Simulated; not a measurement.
# K3Pd: a listed cell, distorted in several ways, part 2 of 2

A set of self-consistent runs on K3Pd under further strains and shifts, swapped elements, distortions that keep the symmetry, other functionals, to map its energy surface near the listed cell.

DFT PBE, scalar-relativistic, plane waves, PAW. Earlier steps stand in the parts before.

## Step 5: A distortion of lower symmetry

What differs from the listed cell: strain xx, yy, zz, yz, xz, xy = +2.6, +2.6, +2.6, +6.0, +6.0, -6.0 %.

The input, input.yaml:

```yaml
crystal:
  lattice:
    - [5.5892513944, -0.32670078, 0.32670078]
    - [-0.32670078, 5.5892513944, 0.32670078]
    - [0.32670078, 0.32670078, 5.5892513944]
  atoms:
    - { symbol: K, position: [0.5, 0.5, 0.0] }
    - { symbol: K, position: [0.5, 0.0, 0.5] }
    - { symbol: K, position: [0.0, 0.5, 0.5] }
    - { symbol: Pd, position: [0.0, 0.0, 0.0] }
basis:
  ecutwfc: 420
kpoints:
  mp_grid: { grid: [9, 9, 9] }
hamiltonian:
  xc: pbe
scf:
  occupations: { method: gaussian, width: 0.1 }
output:
  forces: true
  stress: true
  eigenvalues: true
```

On the command line:

```bash
> dft run input.yaml --threads 1 --pin off --max-ram 1331MiB --backend cpu --events-out ev --progress --plain --runs-dir out
```

Output:

```text
Warning: RAYON_NUM_THREADS=1 ignored (pool sized by the plan → 1); use --threads N
Engine: dft, x86_64-unknown-linux-gnu
Pseudopotentials: kind: paw
Pseudopotential: K, paw, valence charge 9, recommended cutoff 420 eV (normal), K.paw
Pseudopotential: Pd, paw, valence charge 18, recommended cutoff 420 eV (normal), Pd.paw
Functional definition: PBE
  parameter kappa = 0.804
  parameter beta = 0.06672455060314922
  exchange = pbe_x(kappa = kappa, mu = beta*pi^2/3)
  correlation = pbe_c(beta = beta)
Crystal: 4 atoms, lattice volume = 172.747 Å³
Basis set: ecut = 420 eV, 3375 PW (Γ), exchange–correlation on 80×80×80 points (8 copies of the dense FFT grid, shifted against one another)
Bands: 27, of which v1, the nominal top of the filled ones, is band 23 counted from 1 (22 counted from 0)
Symmetry: 12 space group operations
Space group: R-3m (ITA 166), of the structure as read, at distance tolerance 5.6e-5 Å
k-points: 85 of 729
Non-local potential: K, projectors of the file, l = 0: 3, l = 1: 2, l = 2: 2
Non-local potential: Pd, projectors of the file, l = 0: 2, l = 1: 2, l = 2: 2, l = 3: 1
PAW form: soft (Blöchl's): semilocal exchange-correlation on the pseudo side does not see the compensation charge
PAW one-centre angular grid: K, 110 points (default); XC on 64 Gauss nodes
PAW one-centre angular grid: Pd, 590 points (default); XC on 64 Gauss nodes
Initial density: superposition of atomic densities (neutral atoms: chi_scale 0, normalization atom), corrected by the library's trained network
Initial wavefunctions: pseudopotential atomic-orbital guess
Functional: x = pbe(κ = 0.804, μ = 0.2195149727645171), c = pbe(β = 0.06672455060314922)
SCF iter   1: F=—  HF=-11585.308334 eV  |F-HF|=—  |Δ(HF+E_count)|=         —  Δρ=4.38e-3  dr2=6.36e-2  ethr=1.77e-3  ⟨swp⟩=6.2  Hψ=9975  notcnv=0
preconditioner: auto → Kerker (q_TF=auto, 2.180 Å⁻¹)  [metal: Δε(μ)=0.019 eV  Ē_g=11.139 eV  σ=0.100 eV  W_gap=0.11  n_scr=24 (ndim 8)  ℏωp=15.7 eV  f_vac=0.000  D(μ)=2.19/eV (n_scr^D=12)]
SCF iter   2: F=—  HF=-11585.302525 eV  |F-HF|=—  |Δ(HF+E_count)|=   5.81e-3  Δρ=2.42e-3  dr2=1.03e-2  ethr=1.41e-4  ⟨swp⟩=2.0  Hψ=3472  notcnv=0
SCF iter   3: F=—  HF=-11585.301257 eV  |F-HF|=—  |Δ(HF+E_count)|=   1.27e-3  Δρ=7.54e-4  dr2=2.64e-3  ethr=2.30e-5  ⟨swp⟩=2.0  Hψ=2749  notcnv=0
SCF iter   4: F=—  HF=-11585.301191 eV  |F-HF|=—  |Δ(HF+E_count)|=   6.55e-5  Δρ=2.25e-4  dr2=3.10e-4  ethr=5.87e-6  ⟨swp⟩=2.0  Hψ=2730  notcnv=0
SCF iter   5: F=—  HF=-11585.301189 eV  |F-HF|=—  |Δ(HF+E_count)|=   2.23e-6  Δρ=5.01e-5  dr2=1.05e-5  ethr=6.90e-7  ⟨swp⟩=2.1  Hψ=2969  notcnv=0
SCF iter   6: F=—  HF=-11585.301236 eV  |F-HF|=—  |Δ(HF+E_count)|=   4.75e-5  Δρ=1.99e-5  dr2=1.05e-6  ethr=2.34e-8  ⟨swp⟩=2.1  Hψ=3435  notcnv=0
SCF iter   7: F=—  HF=-11585.301237 eV  |F-HF|=—  |Δ(HF+E_count)|=   3.13e-7  Δρ=9.63e-6  dr2=2.28e-7  ethr=2.33e-9  ⟨swp⟩=2.1  Hψ=2988  notcnv=0
SCF iter   8: F=-11585.301237 eV  HF=-11585.301237 eV  |F-HF|=5.78e-9  |Δ(HF+E_count)|=   3.08e-8  Δρ=1.71e-6  dr2=7.31e-9  ethr=2.22e-10  ⟨swp⟩=5.1  Hψ=8447  notcnv=0
SCF 1 converged in 8 iterations: F = -11585.301237 eV  dr2 = 7.31e-9
SCF converged after 8 iterations
Free energy (F): -11585.301237 eV
Harris-Foulkes:  -11585.301237 eV  (|F-HF|=5.78e-9)
Internal energy: -11585.290116 eV  (E = F + TS)
E sigma→0 (E₀):  -11585.295676 eV
Entropy (-TS):   -0.011121 eV (-2.780 meV/atom)
Fermi energy:    4.303714 eV
--- Per-component energies (eV) ---
  E_band       = -743.699764
  E_kinetic    = 1276.263673
  E_local      = -5408.486189  (includes V_loc(G=0)·N_el)
  E_nonlocal   = 257.870099
  E_hartree    = 2126.018003
  E_xc         = -570.563217
  E_vxc        = -701.201093  (∫ρ·V_xc dr)
  E_paw        = -6098.107997  (= ΣΔE_a)
  E_vpaw       = -420.182034  (= ΣTr[D̂ρ^β])
  E_aug_tail   = 0.000198  (compensation charges beyond the density's cutoff)
  E_ewald      = -3168.284685
  E_smearing   = -0.011121  (= −TS)
  E_closure    = -0.000000  (closes the sum)
  Σ components = -11585.301237   (vs F -11585.301237, Δ=0.00e0)
--- Forces (eV/Å), atoms counted from 1 ---
  atom   1  K      0.00000000    -0.00000000     0.00000000
  atom   2  K     -0.00000000    -0.00000000     0.00000000
  atom   3  K      0.00000000     0.00000000    -0.00000000
  atom   4  Pd    -0.00000000     0.00000000    -0.00000000
  max |Σ_I F_I| component: 2.14e-29 eV/Å
--- Stress (GPa, compression-positive) ---
       -0.415167       0.340141      -0.340141
        0.340141      -0.415167      -0.340141
       -0.340141      -0.340141      -0.415167
  P = ⅓ Tr σ = -0.4152 GPa (-4.152 kbar)
--- Band table (eV; the first three rows and the last of 85) ---
  k-point 0: bands = ["-78.3397", "-44.1232", "-44.1077", "-44.1077", "-27.5696", "-27.5238", "-27.5238", "-11.2813", "-11.2813", "-11.0739", "-11.0588", "-10.9425", "-10.9425", "-10.9181", "-10.9181", "-10.9107", "1.6266", "3.0849", "3.0849", "3.1864", "3.2129", "3.2129", "4.6653", "6.8743", "6.9403", "6.9403", "7.0041"]
  k-point 1: bands = ["-78.3397", "-44.1232", "-44.1077", "-44.1077", "-27.5684", "-27.5250", "-27.5238", "-11.2775", "-11.2722", "-11.0722", "-11.0582", "-10.9467", "-10.9464", "-10.9215", "-10.9206", "-10.9152", "1.6990", "3.0929", "3.0971", "3.1891", "3.2151", "3.2164", "4.6403", "6.3234", "6.9014", "6.9255", "6.9914"]
  k-point 2: bands = ["-78.3397", "-44.1232", "-44.1077", "-44.1077", "-27.5649", "-27.5285", "-27.5238", "-11.2677", "-11.2458", "-11.0663", "-11.0586", "-10.9633", "-10.9602", "-10.9339", "-10.9247", "-10.9184", "1.9107", "3.1126", "3.1269", "3.1967", "3.2213", "3.2257", "4.4726", "5.8507", "6.7753", "6.9010", "7.1324"]
  k-point 84: bands = ["-78.3397", "-44.1233", "-44.1077", "-44.1077", "-27.5472", "-27.5472", "-27.5222", "-11.3671", "-11.1627", "-11.1627", "-11.0249", "-10.9886", "-10.9886", "-10.9138", "-10.8791", "-10.8791", "3.0768", "3.0899", "3.0899", "3.3128", "3.3128", "3.6441", "5.3427", "5.3427", "5.3964", "5.8317", "5.9773"]
```

Wall time 35 s (1 thread of an x86-64 CPU, shared host); peak memory 0.58 GiB.

## Step 6: Another functional, on a distorted cell: r2SCAN

Against the listed cell: strain xx, yy, zz, yz, xz, xy = -1.1, -1.1, -1.1, +0.0, +0.0, +0.0 %.

The input, input.yaml:

```yaml
crystal:
  lattice:
    - [5.3834843531, 0.0, 0.0]
    - [0.0, 5.3834843531, 0.0]
    - [0.0, 0.0, 5.3834843531]
  atoms:
    - { symbol: K, position: [0.5, 0.5, 0.0] }
    - { symbol: K, position: [0.5, 0.0, 0.5] }
    - { symbol: K, position: [0.0, 0.5, 0.5] }
    - { symbol: Pd, position: [0.0, 0.0, 0.0] }
basis:
  ecutwfc: 500
kpoints:
  mp_grid: { grid: [8, 8, 8] }
hamiltonian:
  xc: r2scan
scf:
  occupations: { method: gaussian, width: 0.1 }
output:
  forces: true
  stress: true
  eigenvalues: true
  populations: true
```

On the command line:

```bash
> dft run input.yaml --threads 1 --pin off --max-ram 1331MiB --backend cpu --events-out ev --progress --plain --runs-dir out
```

Output:

```text
Warning: RAYON_NUM_THREADS=1 ignored (pool sized by the plan → 1); use --threads N
Engine: dft, x86_64-unknown-linux-gnu
Pseudopotentials: kind: paw
Pseudopotential: K, paw, valence charge 9, recommended cutoff 500 eV (meta_gga), K.paw
Pseudopotential: Pd, paw, valence charge 18, recommended cutoff 500 eV (meta_gga), Pd.paw
Functional definition: r2SCAN
  parameter k0 = 0.174
  parameter k1 = 0.065
  parameter a1 = 4.9479
  exchange = r2scan_x(k0 = k0, k1 = k1, a1 = a1)
  correlation = r2scan_c
Crystal: 4 atoms, lattice volume = 156.024 Å³
Basis set: ecut = 500 eV, 3911 PW (Γ), exchange–correlation on 160×160×160 points (64 copies of the dense FFT grid, shifted against one another)
Bands: 27, of which v1, the nominal top of the filled ones, is band 23 counted from 1 (22 counted from 0)
Symmetry: 48 space group operations
Space group: Pm-3m (ITA 221), of the structure as read, at distance tolerance 5.4e-5 Å
k-points: 35 of 512
Non-local potential: K, projectors of the file, l = 0: 3, l = 1: 2, l = 2: 2
Non-local potential: Pd, projectors of the file, l = 0: 2, l = 1: 2, l = 2: 2, l = 3: 1
PAW form: soft (Blöchl's): semilocal exchange-correlation on the pseudo side does not see the compensation charge
PAW frozen core: K, regenerated for the run's functional (the file was generated under x = pbe(κ = 0.804, μ = 0.2195149727645171), c = pbe(β = 0.06672455060314922))
PAW frozen core: Pd, regenerated for the run's functional (the file was generated under x = pbe(κ = 0.804, μ = 0.2195149727645171), c = pbe(β = 0.06672455060314922))
PAW one-centre angular grid: K, 302 points (default); XC on 160 Gauss nodes
PAW one-centre angular grid: Pd, 590 points (default); XC on 160 Gauss nodes
Initial density: superposition of atomic densities (neutral atoms: chi_scale 0, normalization atom), corrected by the library's trained network
Initial wavefunctions: pseudopotential atomic-orbital guess
Functional: x = r2scan, c = r2scan; τ floored in thin density (d = 2e-4 eV/Å³)
SCF iter   1: F=—  HF=-11612.224884 eV  |F-HF|=—  |Δ(HF+E_count)|=         —  Δρ=1.11e-2  dr2=3.93e-1  dr2_τ=2.29e-2  ethr=1.77e-3  ⟨swp⟩=6.1  Hψ=4057  notcnv=0
preconditioner: auto → Kerker (q_TF=auto, 2.218 Å⁻¹)  [metal: Δε(μ)=0.016 eV  Ē_g=11.817 eV  σ=0.100 eV  W_gap=0.09  n_scr=26 (ndim 8)  ℏωp=16.6 eV  f_vac=0.000  D(μ)=2.64/eV (n_scr^D=18)]
SCF iter   2: F=—  HF=-11612.213981 eV  |F-HF|=—  |Δ(HF+E_count)|=   1.09e-2  Δρ=5.07e-3  dr2=3.98e-2  dr2_τ=8.23e-3  ethr=8.73e-4  ⟨swp⟩=2.0  Hψ=1583  notcnv=0  defer=5
SCF iter   3: F=—  HF=-11612.208699 eV  |F-HF|=—  |Δ(HF+E_count)|=   5.28e-3  Δρ=2.18e-3  dr2=2.42e-2  dr2_τ=3.06e-4  ethr=8.84e-5  ⟨swp⟩=2.0  Hψ=1117  notcnv=0  defer=5
SCF iter   4: F=—  HF=-11612.204349 eV  |F-HF|=—  |Δ(HF+E_count)|=   4.35e-3  Δρ=9.10e-4  dr2=1.87e-3  dr2_τ=1.01e-4  ethr=5.38e-5  ⟨swp⟩=2.0  Hψ=1167  notcnv=0  defer=5
SCF iter   5: F=—  HF=-11612.204477 eV  |F-HF|=—  |Δ(HF+E_count)|=   1.27e-4  Δρ=2.83e-4  dr2=5.18e-4  dr2_τ=1.91e-5  ethr=4.16e-6  ⟨swp⟩=2.0  Hψ=1171  notcnv=0  defer=5
SCF iter   6: F=—  HF=-11612.204453 eV  |F-HF|=—  |Δ(HF+E_count)|=   2.34e-5  Δρ=6.98e-5  dr2=7.16e-6  dr2_τ=1.39e-7  ethr=1.15e-6  ⟨swp⟩=2.0  Hψ=1171  notcnv=0  defer=5
SCF iter   7: F=—  HF=-11612.204455 eV  |F-HF|=—  |Δ(HF+E_count)|=   1.88e-6  Δρ=3.04e-5  dr2=3.41e-6  dr2_τ=1.10e-7  ethr=1.59e-8  ⟨swp⟩=2.2  Hψ=1477  notcnv=0  defer=5
SCF iter   8: F=—  HF=-11612.204456 eV  |F-HF|=—  |Δ(HF+E_count)|=   8.74e-7  Δρ=6.39e-6  dr2=1.12e-7  dr2_τ=6.59e-9  ethr=7.58e-9  ⟨swp⟩=2.0  Hψ=1167  notcnv=0  defer=5
SCF iter   9: F=-11612.204456 eV  HF=-11612.204456 eV  |F-HF|=1.13e-8  |Δ(HF+E_count)|=   4.72e-8  Δρ=1.89e-6  dr2=1.04e-8  dr2_τ=2.84e-10  ethr=2.22e-10  ⟨swp⟩=5.7  Hψ=3546  notcnv=0
SCF 1 converged in 9 iterations: F = -11612.204456 eV  dr2 = 1.04e-8
SCF converged after 9 iterations
Free energy (F): -11612.204456 eV
Harris-Foulkes:  -11612.204456 eV  (|F-HF|=1.13e-8)
Internal energy: -11612.188579 eV  (E = F + TS)
E sigma→0 (E₀):  -11612.196518 eV
Entropy (-TS):   -0.015877 eV (-3.969 meV/atom)
Fermi energy:    5.101701 eV
--- Per-component energies (eV) ---
  E_band       = -746.460484
  E_kinetic    = 1278.572774
  E_local      = -5207.880830  (includes V_loc(G=0)·N_el)
  E_nonlocal   = 257.584484
  E_hartree    = 2044.193266
  E_xc         = -558.293855
  E_vxc        = -787.327464  (∫ρ·V_xc dr)
  E_paw        = -6137.931481  (= ΣΔE_a)
  E_vpaw       = -427.192347  (= ΣTr[D̂ρ^β])
  E_aug_tail   = 0.000104  (compensation charges beyond the density's cutoff)
  E_vtau       = 51.392640  (kinetic-family band-sum trace: ∫τ·v_τ [+ j·A + Jᵃ·Aᵃ] dr)
  E_ewald      = -3287.392399
  E_core_change = -1.040642  (= ΣΔE_core)
  E_smearing   = -0.015877  (= −TS)
  E_closure    = 0.000000  (closes the sum)
  Σ components = -11612.204456   (vs F -11612.204456, Δ=0.00e0)
--- Forces (eV/Å), atoms counted from 1 ---
  atom   1  K      0.00000000     0.00000000     0.00000000
  atom   2  K      0.00000000    -0.00000000     0.00000000
  atom   3  K      0.00000000    -0.00000000    -0.00000000
  atom   4  Pd     0.00000000    -0.00000000     0.00000000
  max |Σ_I F_I| component: 4.62e-29 eV/Å
--- Stress (GPa, compression-positive) ---
       -0.156121       0.000000       0.000000
       -0.000000      -0.156121       0.000000
        0.000000       0.000000      -0.156121
  P = ⅓ Tr σ = -0.1561 GPa (-1.561 kbar)
--- Band table (eV; the first three rows and the last of 35) ---
  k-point 0: bands = ["-80.0382", "-44.9760", "-44.9760", "-44.9760", "-28.2233", "-28.1655", "-28.1655", "-11.1265", "-11.1265", "-11.1265", "-10.8352", "-10.8352", "-10.8352", "-10.7883", "-10.7883", "-10.7883", "2.1576", "3.6013", "3.6013", "3.7556", "3.7556", "3.7556", "5.2017", "8.0014", "8.0014", "8.0014", "8.1564"]
  k-point 1: bands = ["-80.0382", "-44.9760", "-44.9760", "-44.9760", "-28.2213", "-28.1675", "-28.1655", "-11.1205", "-11.1205", "-11.1174", "-10.8378", "-10.8378", "-10.8364", "-10.8015", "-10.7921", "-10.7921", "2.2577", "3.6133", "3.6227", "3.7590", "3.7601", "3.7601", "5.2044", "7.2644", "7.9179", "7.9179", "8.2425"]
  k-point 2: bands = ["-80.0382", "-44.9760", "-44.9760", "-44.9760", "-28.2159", "-28.1728", "-28.1655", "-11.1049", "-11.1049", "-11.0916", "-10.8464", "-10.8464", "-10.8393", "-10.8371", "-10.7998", "-10.7998", "2.5448", "3.6421", "3.6793", "3.7671", "3.7710", "3.7710", "5.0773", "6.6546", "7.7566", "7.7566", "8.4894"]
  k-point 34: bands = ["-80.0382", "-44.9760", "-44.9760", "-44.9760", "-28.1843", "-28.1843", "-28.1843", "-11.3214", "-11.0103", "-11.0103", "-11.0103", "-10.8812", "-10.8812", "-10.7329", "-10.7329", "-10.7329", "3.6239", "3.6239", "3.6239", "3.8961", "3.8961", "4.1919", "6.6030", "6.6919", "6.6919", "6.6919", "7.0746"]
--- Löwdin populations: 4 sites ---
  site symbol       q [e]
     0      K      8.7833
     1      K      8.7833
     2      K      8.7833
     3     Pd     17.8272
  spilling = 0.018286 (of n_electrons = 45.000000)
```

It took 38 s on 1 thread of an x86-64 CPU, shared host; peak memory 0.73 GiB.

By site:

```tsv
atom	Löwdin electrons
K1	8.78
K2	8.78
K3	8.78
Pd4	17.83
```

The Löwdin counts miss 0.82 of the 45 electrons, which the atomic orbitals do not span, so they are no charges.

## Step 7: Results

What follows sums up all 2 parts.

```
step                                             case  energy (meV/atom)  pressure (GPa)  largest force (eV/Å)  gap on the mesh (eV)
   3      one element swapped, cell strained: Pd → Ru                n/a             0.2                  0.00                  0.00
   4                  a change within the space group               +0.0             1.3                  0.00                  0.00
   5                   a distortion of lower symmetry              +7.3*            -0.4                  0.00                  0.00
   6  another functional, on a distorted cell: r2SCAN                n/a            -0.2                  0.00                  0.00
```

Energies are counted from step 4, with the smearing taken to zero; a star marks another k mesh, which can shift energies by itself, so starred rows don't rank against the others. Other atoms or functionals have another zero of energy (n/a). A gap of 0.00 means none on the mesh at this level.

**Reading.** The distorted cells of the listed formula and level show no gap on the mesh.
